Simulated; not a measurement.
**Hf3NbO2: one candidate of a structure search**

Where does this trial cell of Hf3NbO2 go when cell and atoms are let free?

Method: DFT PBE, scalar-relativistic, plane waves, PAW.

1 further run of the same task is left out (set aside as unsound or not needed).

**1. The system as given**

The structure is tetragonal, space group P4/mmm (No. 123). Conventional cell: a = 3.286 Å, b = 3.286 Å, c = 10.405 Å, α = 90.00°, β = 90.00°, γ = 90.00°. Hf (site symmetry 4mm) has 4 O at 2.83 Å and 4 Nb at 2.98 Å as nearest neighbours. Around Hf (site symmetry 4/mmm) lie 8 O at 2.90 Å and 6 Hf at 3.29 to 3.34 Å. Nb (site symmetry 4/mmm) is surrounded by 8 Hf at 2.98 Å and 4 Nb at 3.29 Å. O (site symmetry 4mm) is surrounded by 8 Hf at 2.83 to 2.90 Å.

Structure file:

```
CELL_PARAMETERS angstrom
3.28595 0.00000 0.00000
0.00000 3.28595 0.00000
0.00000 0.00000 10.40501
ATOMIC_POSITIONS crystal
Hf 0.50000 0.50000 0.17872
Hf 0.50000 0.50000 0.50000
Hf 0.50000 0.50000 0.82128
Nb 0.00000 0.00000 0.00000
O 0.00000 0.00000 0.33344
O 0.00000 0.00000 0.66656
```

Recipe of the guess: species swapped into a database cell of Pr3MgAl2 (P4/mmm, No. 123), with Hf on the Pr sites, Nb on the Mg sites and O on the Al sites. Its size is a rough estimate.

**2. The guess as it stands, on a coarse mesh**

Input file input.yaml:

```yaml
crystal:
  lattice:
    - [3.28595149, 0.0, 0.0]
    - [0.0, 3.28595149, 0.0]
    - [0.0, 0.0, 10.40501041]
  atoms:
    - { symbol: Hf, position: [0.5, 0.5, 0.17872] }
    - { symbol: Hf, position: [0.5, 0.5, 0.5] }
    - { symbol: Hf, position: [0.5, 0.5, 0.82128] }
    - { symbol: Nb, position: [0.0, 0.0, 0.0] }
    - { symbol: O, position: [0.0, 0.0, 0.333442] }
    - { symbol: O, position: [0.0, 0.0, 0.666558] }
basis:
  ecutwfc: 420
kpoints:
  mp_grid: { grid: [6, 6, 2] }
hamiltonian:
  xc: pbe
scf:
  occupations: { method: gaussian, width: 0.1 }
  lower_state_search: "off"
output:
  forces: true
  stress: true
  eigenvalues: true
```

On the command line:

```sh
$ dft run input.yaml --threads 1 --pin off --max-ram 2560MiB --backend cpu --events-out ev --progress --plain --runs-dir out
```

Output (excerpt; [...] marks lines left out):

```text
Warning: RAYON_NUM_THREADS=1 ignored (pool sized by the plan → 1); use --threads N
[...]
Pseudopotentials: kind: paw
Pseudopotential: Hf, paw, valence charge 26, recommended cutoff 420 eV (normal), Hf.paw
Pseudopotential: Nb, paw, valence charge 13, recommended cutoff 420 eV (normal), Nb.paw
Pseudopotential: O, paw, valence charge 6, recommended cutoff 420 eV (normal), O.paw
Functional definition: PBE
[...]
Crystal: 6 atoms, lattice volume = 112.348 Å³
Basis set: ecut = 420 eV, 2243 PW (Γ), exchange–correlation on 48×48×144 points (8 copies of the dense FFT grid, shifted against one another)
Bands: 62, of which v1, the nominal top of the filled ones, is band 52 counted from 1 (51 counted from 0)
Symmetry: 16 space group operations
[...]
SCF converged after 10 iterations
Free energy (F): -52848.578334 eV
[...]
E sigma→0 (E₀):  -52848.568571 eV
Entropy (-TS):   -0.019526 eV (-3.254 meV/atom)
Fermi energy:    15.682467 eV
[...]
--- Forces (eV/Å), atoms counted from 1 ---
  atom   1  Hf    -0.00000000     0.00000000     0.75788829
  atom   2  Hf     0.00000000     0.00000000     0.00000000
  atom   3  Hf    -0.00000000     0.00000000    -0.75788829
  atom   4  Nb    -0.00000000     0.00000000     0.00000000
  atom   5  O      0.00000000     0.00000000     0.67022671
  atom   6  O      0.00000000     0.00000000    -0.67022671
[...]
--- Stress (GPa, compression-positive) ---
      -19.362837       0.000000       0.000000
        0.000000     -19.362837       0.000000
        0.000000       0.000000     -14.720187
  P = ⅓ Tr σ = -17.8153 GPa (-178.153 kbar)
--- Band table (eV; the first three rows and the last of 20) ---
[...]
```

Wall time 7 s (1 thread of Arm Neoverse V2, shared host); peak memory 0.43 GiB.

From the probe: pressure -17.8 GPa, largest force 0.76 eV/Å, gap on this mesh none (metal). A cheap, loose relaxation comes first.

(Continued in part 2 of 4.)
